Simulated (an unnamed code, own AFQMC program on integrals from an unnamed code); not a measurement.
**TiCl (sextet): quantum Monte Carlo beside coupled cluster, def2-SVP**

How near does AFQMC come to the top of the ladder for TiCl (sextet)?

Computed with the unnamed code, Gaussian basis, and an in-house AFQMC program on its integrals; all values are calculated. Level: def2-SVP, frozen cores.

Plan: CCSD(T) on UHF; PBE (unrestricted); CCSDT(Q) on UHF; CCSD(T) on UHF; r2SCAN (unrestricted); PBE0 (unrestricted); CCSD(T) on UHF; B3LYP (unrestricted); PBE (unrestricted); wB97M-V (unrestricted); r2SCAN (unrestricted); PBE0 (unrestricted); B2PLYP (unrestricted); B3LYP (unrestricted); wB97M-V (unrestricted); B2PLYP (unrestricted); Phaseless AFQMC, CISD trial on UHF; Phaseless AFQMC, single-determinant trial on UHF; Free-projection AFQMC, CISD trial on UHF.

17 further runs of the same task are left out: 1 that didn't finish, 16 set aside as unsound or not needed. Runs told in other sessions of the task aren't counted.

**1. What is computed**

The geometry is a PBE0/def2-TZVP stationary point (not a proven minimum).

2 atoms, charge 0, spin multiplicity 6.

Atoms are counted from 1 here; the program's logs count them from 0.

No contacts short enough for the rule that draws bonds.

Geometry (Å):

```xyz
2
ClTi
Ti    0.0000    0.0000    0.0000
Cl    0.0000    0.0000    3.2806
```

**2. CCSD(T) on UHF**

in.yaml reads:

```yaml
crystal:
  periodic: [false, false, false]
  atoms:
    - {symbol: Ti, position_ang: [0.000000, 0.000000, 0.000000]}
    - {symbol: Cl, position_ang: [0.000000, 0.000000, 3.280600]}
basis:
  gaussian: {orbitals: def2-SVP}
magnetization: {spin_polarized: true, initial_magnetization: 5}
correlation: {method: ccsd_t, electrons: outside_noble_gas, hamiltonian_folder: ham}
```

Launch:

```sh
> dft run in.yaml --threads 1 --pin off --events-out ev --progress --plain --max-ram 15360MiB --backend cuda --devices 0, --max-vram 18GiB
```

The program printed (excerpt; [...] marks lines left out):

```text
Functional definition: HF
  name "HF"
  cite "Fock, Z. Phys. 61, 126 (1930) doi:10.1007/BF01340294"
  parent pbe
[...]
510 factors; integrals over basis functions are off by at most 2.7e-4 eV
[...]
mean field -35580.85272586 eV, -1307.5722201071 hartree, gradient 8.0e-6 eV, S^2 8.757531; 46 other end points of the search recorded, 0 dependent functions left out
determinant -35580.85272586 eV, -1307.5722201071 hartree, with singles and doubles -35585.02331938 eV, -1307.7254865919 hartree
determinant -35580.85269529 eV, -1307.5722189836 hartree, with singles and doubles -35585.02329123 eV, -1307.7254855574 hartree
determinant -35580.81903072 eV, -1307.5709818335 hartree, with singles and doubles -35584.99243096 eV, -1307.7243514636 hartree
determinant -35580.81065622 eV, -1307.5706740766 hartree, with singles and doubles -35584.98403239 eV, -1307.7240428220 hartree
determinant -35580.66169548 eV, -1307.5651998704 hartree, with singles and doubles -35584.83237144 eV, -1307.7184693849 hartree
determinant -35580.63630204 eV, -1307.5642666786 hartree, with singles and doubles -35584.80660407 eV, -1307.7175224514 hartree
determinant -35580.54229416 eV, -1307.5608119528 hartree, with singles and doubles -35584.84636718 eV, -1307.7189837188 hartree
determinant -35580.53834057 eV, -1307.5606666609 hartree, with singles and doubles -35584.84051078 eV, -1307.7187685001 hartree
[...]
determinant -35580.81903072 eV, -1307.5709818335 hartree, with singles and doubles -35584.99307667 eV, -1307.7243751929 hartree
determinant -35580.81065622 eV, -1307.5706740766 hartree, with singles and doubles -35584.98471102 eV, -1307.7240677610 hartree
determinant -35580.66169548 eV, -1307.5651998704 hartree, with singles and doubles -35584.83260276 eV, -1307.7184778856 hartree
determinant -35580.63630204 eV, -1307.5642666786 hartree, with singles and doubles -35584.80700141 eV, -1307.7175370533 hartree
determinant -35580.54229416 eV, -1307.5608119528 hartree, with singles and doubles -35584.87313089 eV, -1307.7199672670 hartree
determinant -35580.53834057 eV, -1307.5606666609 hartree, with singles and doubles -35584.86701654 eV, -1307.7197425686 hartree
determinant -35580.52754031 eV, -1307.5602697587 hartree, with singles and doubles -35584.86114407 eV, -1307.7195267594 hartree
determinant -35580.37621958 eV, -1307.5547088245 hartree, with singles and doubles -35584.70073975 eV, -1307.7136320095 hartree
determinant -35580.33136158 eV, -1307.5530603233 hartree, with singles and doubles -35584.66453311 eV, -1307.7123014400 hartree
14 core orbitals not correlated: weight in the atoms' cores, before any rotation towards them, 0.999 or more for the frozen orbitals, at most 0.000 for the correlated occupied ones
reference -35580.85272586 eV, -1307.5722201071 hartree; 8, 3 occupied and 27, 32 virtual orbitals, 510 factors
second order -3.55658880 eV of doubles, -0.00000000 eV of singles
cycle   1  -4.17069862 eV  change    1.7e-6 eV  update   7.0e-6
perturbative correction -0.03836576 eV, -0.0014099158 hartree
Total energy: -35585.06179024 eV, -1307.7269003701 hartree
```

It took 65 s on 1 × NVIDIA H100 80GB HBM3 with 1 thread of AMD EPYC 7R13 (Zen 3), shared host; peak host memory 1.5 GiB.

From the report: ⟨S²⟩ of the determinant 8.758 (pure sextet: 8.75); correlation -4.2091 eV; T1 0.007; largest double amplitude 0.05.

This run also writes the integrals to the folder ham.

**3. PBE (unrestricted)**

Changes to in.yaml since step 2:

```diff
@@ -8,2 +8,3 @@
 magnetization: {spin_polarized: true, initial_magnetization: 5}
-correlation: {method: ccsd_t, electrons: outside_noble_gas, hamiltonian_folder: ham}
+hamiltonian: {xc: {name: PBE}}
+output: {orbitals: {seedname: orbitals}}
```

Launch:

```sh
> dft run in.yaml --threads 1 --pin off --events-out ev --progress --plain --max-ram 5120MiB --backend cpu
```

The program printed (excerpt; [...] marks lines left out):

```text
Functional definition: PBE
  name "PBE"
  cite "Perdew, Burke & Ernzerhof, Phys. Rev. Lett. 77, 3865 (1996) doi:10.1103/PhysRevLett.77.3865"
  parent pbe
[...]
575 factors; their error is unknown
[...]
mean field -35613.77569745 eV, -1308.7821169970 hartree, gradient 1.3e-6 eV, S^2 8.751881; 17 other end points of the search recorded, 0 dependent functions left out
reference -35613.77575249 eV, -1308.7821190197 hartree; 22, 17 occupied and 27, 32 virtual orbitals, 575 factors
Total energy: -35613.77575249 eV, -1308.7821190197 hartree
```

Wall time 68 s (1 thread of AMD EPYC 7R13 (Zen 3), shared host); peak memory 1.5 GiB.

From the report: ⟨S²⟩ of the determinant 8.752 (pure sextet: 8.75).

**4. CCSDT(Q) on UHF**

Changes to in.yaml since step 3:

```diff
@@ -8,3 +8,2 @@
 magnetization: {spin_polarized: true, initial_magnetization: 5}
-hamiltonian: {xc: {name: PBE}}
-output: {orbitals: {seedname: orbitals}}
+correlation: {method: ccsdt_q, electrons: outside_noble_gas}
```

Launch:

```sh
> dft run in.yaml --threads 1 --pin off --events-out ev --progress --plain --max-ram 15360MiB --backend cuda --devices 0, --max-vram 18GiB
```

The program printed (excerpt; [...] marks lines left out):

```text
Functional definition: HF
  name "HF"
  cite "Fock, Z. Phys. 61, 126 (1930) doi:10.1007/BF01340294"
  parent pbe
[...]
843 factors; integrals over basis functions are off by at most 1.1e-7 eV
[...]
mean field -35580.85292910 eV, -1307.5722275761 hartree, gradient 7.5e-6 eV, S^2 8.757531; 48 other end points of the search recorded, 0 dependent functions left out
determinant -35580.85292910 eV, -1307.5722275761 hartree, with singles and doubles -35585.02353415 eV, -1307.7254944846 hartree
determinant -35580.85289853 eV, -1307.5722264528 hartree, with singles and doubles -35585.02350603 eV, -1307.7254934513 hartree
determinant -35580.81921145 eV, -1307.5709884754 hartree, with singles and doubles -35584.99262260 eV, -1307.7243585063 hartree
determinant -35580.81083697 eV, -1307.5706807188 hartree, with singles and doubles -35584.98422329 eV, -1307.7240498372 hartree
[...]
determinant -35580.52773631 eV, -1307.5602769616 hartree, with singles and doubles -35584.86135226 eV, -1307.7195344101 hartree
determinant -35580.37641432 eV, -1307.5547159810 hartree, with singles and doubles -35584.70094628 eV, -1307.7136395991 hartree
determinant -35580.33149500 eV, -1307.5530652263 hartree, with singles and doubles -35584.66468559 eV, -1307.7123070433 hartree
14 core orbitals not correlated: weight in the atoms' cores, before any rotation towards them, 0.999 or more for the frozen orbitals, at most 0.000 for the correlated occupied ones
reference -35580.85292910 eV, -1307.5722275761 hartree; 8, 3 occupied and 27, 32 virtual orbitals, 843 factors
second order -3.55659515 eV of doubles, -0.00000000 eV of singles
cycle   1  -4.03656307 eV  change   -4.8e-1 eV  update   4.3e-2
[...]
cycle  67  -4.21820402 eV  change   -5.7e-8 eV  update   1.1e-6
perturbative correction -0.00371433 eV, -0.0001364990 hartree
Total energy: -35585.07484745 eV, -1307.7273802136 hartree
```

It took 28 s on 1 × NVIDIA H100 80GB HBM3 with 1 thread of AMD EPYC 7R13 (Zen 3), shared host; peak host memory 1.5 GiB.

From the report: ⟨S²⟩ of the determinant 8.758 (pure sextet: 8.75); correlation -4.2219 eV; T1 0.007; largest double amplitude 0.05.

**5. CCSD(T) on UHF**

in.yaml reads:

```yaml
crystal:
  periodic: [false, false, false]
  atoms:
    - {symbol: Ti, position_ang: [0.000000, 0.000000, 0.000000]}
    - {symbol: Cl, position_ang: [0.000000, 0.000000, 3.280600]}
basis:
  gaussian: {orbitals: def2-TZVPP}
magnetization: {spin_polarized: true, initial_magnetization: 5}
correlation: {method: ccsd_t, electrons: outside_noble_gas}
```

Launched as before.

The program printed (excerpt; [...] marks lines left out):

```text
Functional definition: HF
  name "HF"
  cite "Fock, Z. Phys. 61, 126 (1930) doi:10.1007/BF01340294"
  parent pbe
[...]
678 factors; integrals over basis functions are off by at most 1.0e-3 eV
[...]
mean field -35588.39244119 eV, -1307.8492995350 hartree, gradient 2.8e-6 eV, S^2 8.762288; 53 other end points of the search recorded, 0 dependent functions left out
determinant -35588.39244119 eV, -1307.8492995350 hartree, with singles and doubles -35594.51738676 eV, -1308.0743871331 hartree
determinant -35588.39239971 eV, -1307.8492980104 hartree, with singles and doubles -35594.51733155 eV, -1308.0743851039 hartree
determinant -35588.34811219 eV, -1307.8476704742 hartree, with singles and doubles -35594.47320064 eV, -1308.0727633229 hartree
determinant -35588.33578015 eV, -1307.8472172800 hartree, with singles and doubles -35594.46097718 eV, -1308.0723141191 hartree
[...]
determinant -35588.08629619 eV, -1307.8380489137 hartree, with singles and doubles -35594.32537279 eV, -1308.0673307499 hartree
determinant -35588.06482744 eV, -1307.8372599516 hartree, with singles and doubles -35594.30584615 eV, -1308.0666131591 hartree
determinant -35587.94204981 eV, -1307.8327479572 hartree, with singles and doubles -35594.17175870 eV, -1308.0616855359 hartree
determinant -35587.91012699 eV, -1307.8315748151 hartree, with singles and doubles -35594.14367933 eV, -1308.0606536381 hartree
14 core orbitals not correlated: weight in the atoms' cores, before any rotation towards them, 0.999 or more for the frozen orbitals, at most 0.000 for the correlated occupied ones
reference -35588.39244119 eV, -1307.8492995350 hartree; 8, 3 occupied and 84, 89 virtual orbitals, 678 factors
second order -5.25253381 eV of doubles, -0.00000000 eV of singles
cycle   1  -6.11559857 eV  change    1.4e-7 eV  update   5.4e-6
perturbative correction -0.19574195 eV, -0.0071933840 hartree
Total energy: -35594.70378172 eV, -1308.0812370213 hartree
```

Wall time 25 s (1 × NVIDIA H100 80GB HBM3 with 1 thread of AMD EPYC 7R13 (Zen 3), shared host); peak host memory 1.5 GiB.

From the report: ⟨S²⟩ of the determinant 8.762 (pure sextet: 8.75); correlation -6.3113 eV; T1 0.016; largest double amplitude 0.05.

**6. r2SCAN (unrestricted)**

Changes to in.yaml since step 5:

```diff
@@ -6,4 +6,4 @@
 basis:
-  gaussian: {orbitals: def2-TZVPP}
+  gaussian: {orbitals: def2-SVP}
 magnetization: {spin_polarized: true, initial_magnetization: 5}
-correlation: {method: ccsd_t, electrons: outside_noble_gas}
+hamiltonian: {xc: {name: r2SCAN}}
```

Launch:

```sh
> dft run in.yaml --threads 1 --pin off --events-out ev --progress --plain --max-ram 5120MiB --backend cpu
```

The program printed (excerpt; [...] marks lines left out):

```text
Functional definition: r2SCAN
  name "r2SCAN"
  cite "Furness, Kaplan, Ning, Perdew & Sun, J. Phys. Chem. Lett. 11, 8208 (2020) doi:10.1021/acs.jpclett.0c02405"
  cite "Furness, Kaplan, Ning, Perdew & Sun, J. Phys. Chem. Lett. 11, 9248 (2020) doi:10.1021/acs.jpclett.0c03077"
  parent r2scan
[...]
575 factors; their error is unknown
[...]
mean field -35623.80990181 eV, -1309.1508672060 hartree, gradient 1.8e-6 eV, S^2 8.754108; 21 other end points of the search recorded, 0 dependent functions left out
reference -35623.80993675 eV, -1309.1508684898 hartree; 22, 17 occupied and 27, 32 virtual orbitals, 575 factors
Total energy: -35623.80993675 eV, -1309.1508684898 hartree
```

Run time: 1.9 min. Hardware: 1 thread of AMD EPYC 7R13 (Zen 3), shared host; peak memory 1.5 GiB.

From the report: ⟨S²⟩ of the determinant 8.754 (pure sextet: 8.75).

**7. PBE0 (unrestricted)**

Changes to in.yaml since step 6:

```diff
@@ -8,2 +8,3 @@
 magnetization: {spin_polarized: true, initial_magnetization: 5}
-hamiltonian: {xc: {name: r2SCAN}}
+hamiltonian: {xc: {name: PBE0}}
+output: {orbitals: {seedname: orbitals}}
```

Launched as before.

The program printed (excerpt; [...] marks lines left out):

```text
Functional definition: PBE0
  name "PBE0"
  cite "Adamo & Barone, J. Chem. Phys. 110, 6158 (1999) doi:10.1063/1.478522"
  cite "Perdew, Burke & Ernzerhof, Phys. Rev. Lett. 77, 3865 (1996) doi:10.1103/PhysRevLett.77.3865"
  parent pbe
[...]
510 factors; integrals over basis functions are off by at most 2.7e-4 eV
[...]
mean field -35615.88724092 eV, -1308.8597147883 hartree, gradient 5.8e-6 eV, S^2 8.752814; 6 other end points of the search recorded, 0 dependent functions left out
reference -35615.88728215 eV, -1308.8597163034 hartree; 22, 17 occupied and 27, 32 virtual orbitals, 510 factors
Total energy: -35615.88728215 eV, -1308.8597163034 hartree
```

Run time: 28 s. Hardware: 1 thread of AMD EPYC 7R13 (Zen 3), shared host; peak memory 1.5 GiB.

From the report: ⟨S²⟩ of the determinant 8.753 (pure sextet: 8.75).

**8. CCSD(T) on UHF**

in.yaml reads:

```yaml
crystal:
  periodic: [false, false, false]
  atoms:
    - {symbol: Ti, position_ang: [0.000000, 0.000000, 0.000000]}
    - {symbol: Cl, position_ang: [0.000000, 0.000000, 3.280600]}
basis:
  gaussian: {orbitals: "def2-QZVPP.json"}
magnetization: {spin_polarized: true, initial_magnetization: 5}
correlation: {method: ccsd_t, electrons: outside_noble_gas}
```

Launch:

```sh
> dft run in.yaml --threads 1 --pin off --events-out ev --progress --plain --max-ram 15360MiB --backend cuda --devices 0, --max-vram 18GiB
```

The program printed (excerpt; [...] marks lines left out):

```text
Functional definition: HF
  name "HF"
  cite "Fock, Z. Phys. 61, 126 (1930) doi:10.1007/BF01340294"
  parent pbe
[...]
1029 factors; integrals over basis functions are off by at most 1.2e-3 eV
[...]
mean field -35589.17071315 eV, -1307.8779005019 hartree, gradient 2.2e-6 eV, S^2 8.763138; 57 other end points of the search recorded, 0 dependent functions left out
determinant -35589.17071315 eV, -1307.8779005019 hartree, with singles and doubles -35595.84493693 eV, -1308.1231737018 hartree
determinant -35589.17066643 eV, -1307.8778987851 hartree, with singles and doubles -35595.84488697 eV, -1308.1231718660 hartree
determinant -35589.12666144 eV, -1307.8762816313 hartree, with singles and doubles -35595.80105832 eV, -1308.1215611926 hartree
determinant -35589.11424406 eV, -1307.8758253013 hartree, with singles and doubles -35595.78794712 eV, -1308.1210793650 hartree
[...]
determinant -35588.86350104 eV, -1307.8666106651 hartree, with singles and doubles -35595.60142831 eV, -1308.1142249251 hartree
determinant -35588.84240212 eV, -1307.8658352940 hartree, with singles and doubles -35595.58952650 eV, -1308.1137875418 hartree
determinant -35588.72333994 eV, -1307.8614598396 hartree, with singles and doubles -35595.46084045 eV, -1308.1090584165 hartree
determinant -35588.69278949 eV, -1307.8603371312 hartree, with singles and doubles -35595.43119525 eV, -1308.1079689755 hartree
14 core orbitals not correlated: weight in the atoms' cores, before any rotation towards them, 0.999 or more for the frozen orbitals, at most 0.000 for the correlated occupied ones
reference -35589.17071315 eV, -1307.8779005019 hartree; 8, 3 occupied and 141, 146 virtual orbitals, 1029 factors
second order -5.79034649 eV of doubles, -0.00000000 eV of singles
cycle   1  -6.62521675 eV  change    6.8e-7 eV  update   4.7e-6
perturbative correction -0.24348904 eV, -0.0089480571 hartree
Total energy: -35596.03941894 eV, -1308.1303207838 hartree
```

Run time: 1.8 min. Hardware: 1 × NVIDIA H100 80GB HBM3 with 1 thread of AMD EPYC 7R13 (Zen 3), shared host; peak host memory 1.5 GiB.

From the report: ⟨S²⟩ of the determinant 8.763 (pure sextet: 8.75); correlation -6.8687 eV; T1 0.017; largest double amplitude 0.04.

**9. B3LYP (unrestricted)**

in.yaml reads:

```yaml
crystal:
  periodic: [false, false, false]
  atoms:
    - {symbol: Ti, position_ang: [0.000000, 0.000000, 0.000000]}
    - {symbol: Cl, position_ang: [0.000000, 0.000000, 3.280600]}
basis:
  gaussian: {orbitals: def2-SVP}
magnetization: {spin_polarized: true, initial_magnetization: 5}
hamiltonian: {xc: {name: B3LYP}}
```

Launch:

```sh
> dft run in.yaml --threads 1 --pin off --events-out ev --progress --plain --max-ram 5120MiB --backend cpu
```

The program printed (excerpt; [...] marks lines left out):

```text
Functional definition: B3LYP
  name "B3LYP"
  cite "Stephens, Devlin, Chabalowski & Frisch, J. Phys. Chem. 98, 11623 (1994) doi:10.1021/j100096a001"
  cite "Becke, Phys. Rev. A 38, 3098 (1988) doi:10.1103/PhysRevA.38.3098"
  cite "Lee, Yang & Parr, Phys. Rev. B 37, 785 (1988) doi:10.1103/PhysRevB.37.785"
  cite "Vosko, Wilk & Nusair, Can. J. Phys. 58, 1200 (1980) doi:10.1139/p80-159"
[...]
510 factors; integrals over basis functions are off by at most 2.7e-4 eV
[...]
mean field -35626.20639937 eV, -1309.2389368669 hartree, gradient 1.7e-6 eV, S^2 8.752230; 8 other end points of the search recorded, 0 dependent functions left out
reference -35626.20660997 eV, -1309.2389446063 hartree; 22, 17 occupied and 27, 32 virtual orbitals, 510 factors
Total energy: -35626.20660997 eV, -1309.2389446063 hartree
```

It took 25 s on 1 thread of AMD EPYC 7R13 (Zen 3), shared host; peak memory 1.5 GiB.

From the report: ⟨S²⟩ of the determinant 8.752 (pure sextet: 8.75).

**10. PBE (unrestricted)**

Changes to in.yaml since step 9:

```diff
@@ -6,4 +6,5 @@
 basis:
-  gaussian: {orbitals: def2-SVP}
+  gaussian: {orbitals: def2-TZVP}
 magnetization: {spin_polarized: true, initial_magnetization: 5}
-hamiltonian: {xc: {name: B3LYP}}
+hamiltonian: {xc: {name: PBE}}
+output: {orbitals: {seedname: orbitals}}
```

Launched as before.

The program printed (excerpt; [...] marks lines left out):

```text
Functional definition: PBE
  name "PBE"
  cite "Perdew, Burke & Ernzerhof, Phys. Rev. Lett. 77, 3865 (1996) doi:10.1103/PhysRevLett.77.3865"
  parent pbe
[...]
669 factors; their error is unknown
[...]
mean field -35621.73979072 eV, -1309.0747920265 hartree, gradient 3.5e-6 eV, S^2 8.753187; 11 other end points of the search recorded, 0 dependent functions left out
reference -35621.73983252 eV, -1309.0747935628 hartree; 22, 17 occupied and 60, 65 virtual orbitals, 669 factors
Total energy: -35621.73983252 eV, -1309.0747935628 hartree
```

It took 24 s on 1 thread of AMD EPYC 7R13 (Zen 3), shared host; peak memory 1.5 GiB.

From the report: ⟨S²⟩ of the determinant 8.753 (pure sextet: 8.75).

**11. wB97M-V (unrestricted)**

Changes to in.yaml since step 10:

```diff
@@ -6,5 +6,5 @@
 basis:
-  gaussian: {orbitals: def2-TZVP}
+  gaussian: {orbitals: def2-SVP}
 magnetization: {spin_polarized: true, initial_magnetization: 5}
-hamiltonian: {xc: {name: PBE}}
+hamiltonian: {xc: {name: wB97M-V}}
 output: {orbitals: {seedname: orbitals}}
```

Launched as before.

The program printed (excerpt; [...] marks lines left out):

```text
Functional definition: wB97M-V
  name "wB97M-V"
  cite "Mardirossian & Head-Gordon, J. Chem. Phys. 144, 214110 (2016) doi:10.1063/1.4952647"
  cite "Becke, J. Chem. Phys. 107, 8554 (1997) doi:10.1063/1.475007"
  cite "Vydrov & Van Voorhis, J. Chem. Phys. 133, 244103 (2010) doi:10.1063/1.3521275"
  # Of w^i u^j: cxij and so on, Table III.
[...]
  gx(w, u) = 1 - cx + cx01*u + cx10*w
  gss(w, u) = css00 + css04*u^4 + css10*w + css20*w^2 + css43*w^4*u^3
  gos(w, u) = cos00 + cos10*w + (cos20 + cos21*u)*w^2 + (cos60 + cos61*u)*w^6
[...]
      + integral(e_c_pw_mod_opposite_spin*gos(b97_w_opposite, b97_u_opposite)) + vv10(b, c)
510 factors; integrals over basis functions are off by at most 2.7e-4 eV
98 factors; integrals over basis functions are off by at most 3.3e-4 eV
[...]
mean field -35623.17077722 eV, -1309.1273798103 hartree, gradient 7.0e-6 eV, S^2 8.751764; 3 other end points of the search recorded, 0 dependent functions left out
reference -35623.17082432 eV, -1309.1273815415 hartree; 22, 17 occupied and 27, 32 virtual orbitals, 510 factors
Total energy: -35623.17082432 eV, -1309.1273815415 hartree
```

Run time: 71 s. Hardware: 1 thread of AMD EPYC 7R13 (Zen 3), shared host; peak memory 1.5 GiB.

From the report: ⟨S²⟩ of the determinant 8.752 (pure sextet: 8.75).

**12. r2SCAN (unrestricted)**

in.yaml reads:

```yaml
crystal:
  periodic: [false, false, false]
  atoms:
    - {symbol: Ti, position_ang: [0.000000, 0.000000, 0.000000]}
    - {symbol: Cl, position_ang: [0.000000, 0.000000, 3.280600]}
basis:
  gaussian: {orbitals: def2-TZVP}
magnetization: {spin_polarized: true, initial_magnetization: 5}
hamiltonian: {xc: {name: r2SCAN}}
```

The command is unchanged.

The program printed (excerpt; [...] marks lines left out):

```text
Functional definition: r2SCAN
  name "r2SCAN"
  cite "Furness, Kaplan, Ning, Perdew & Sun, J. Phys. Chem. Lett. 11, 8208 (2020) doi:10.1021/acs.jpclett.0c02405"
  cite "Furness, Kaplan, Ning, Perdew & Sun, J. Phys. Chem. Lett. 11, 9248 (2020) doi:10.1021/acs.jpclett.0c03077"
  parent r2scan
[...]
669 factors; their error is unknown
[...]
mean field -35631.54990899 eV, -1309.4353072233 hartree, gradient 8.4e-6 eV, S^2 8.756684; 10 other end points of the search recorded, 0 dependent functions left out
reference -35631.54992842 eV, -1309.4353079375 hartree; 22, 17 occupied and 60, 65 virtual orbitals, 669 factors
Total energy: -35631.54992842 eV, -1309.4353079375 hartree
```

Run time: 74 s. Hardware: 1 thread of AMD EPYC 7R13 (Zen 3), shared host; peak memory 1.5 GiB.

From the report: ⟨S²⟩ of the determinant 8.757 (pure sextet: 8.75).

[end of part 1 of 2]
